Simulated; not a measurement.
A run of the program is set up as follows.

The input input.yaml:

```yaml
crystal:
  lattice:
    - [5.385, 0.0, 0.0]
    - [-2.6925, 4.6635467994, 0.0]
    - [0.0, 0.0, 4.213]
  atoms:
    - { symbol: Ir, position: [0.661795, 0.323974, -0.001567] }
    - { symbol: Ir, position: [0.335976, 0.678348, -0.017343] }
    - { symbol: Ir, position: [-0.00844, 0.480082, 0.491006] }
    - { symbol: Ir, position: [0.5013, 0.502808, 0.503597] }
    - { symbol: Ir, position: [0.499497, -0.004512, 0.497593] }
    - { symbol: La, position: [0.000276, -0.004922, 0.005265] }
hamiltonian:
  xc: pbe
  pseudopotentials: { kind: paw }
kpoints:
  mp_grid: { grid: [6, 6, 6] }
scf:
  occupations: { method: fermi_dirac, width: 0.05 }
output:
  forces: true
  stress: true
  eigenvalues: true
  write_density: true
  write_potential: true
  elf: true
  volumetric_format: npy
```

Potentials or basis: built-in PAW.

Command:

```console
$ dft run input.yaml --threads 2 --pin off --max-ram 5120MiB --backend cpu --events-out ev --progress --plain --runs-dir out
```

Estimate the pressure.

7.9 GPa.

Estimate the band gap on the k mesh.

none (metal or under the smearing width).

Forces in eV/Å, atoms in the order of the input:
```
Ir  -0.069  0.004 -0.327
Ir  -0.037 -0.362  1.315
Ir   0.184  0.246  0.109
Ir   0.034 -0.105 -0.621
Ir  -0.043  0.141 -0.456
La  -0.069  0.076 -0.020
```

Spin-orbit coupling is left out, which matters for the levels of Ir, La.

The PBE single point behind this (6 atoms in its input) took 32 s of wall time on 2 threads of Intel Xeon at 2.8 GHz (Skylake/Cascade Lake), with a peak memory of 0.76 GiB. The host was shared, and the program was a development build.
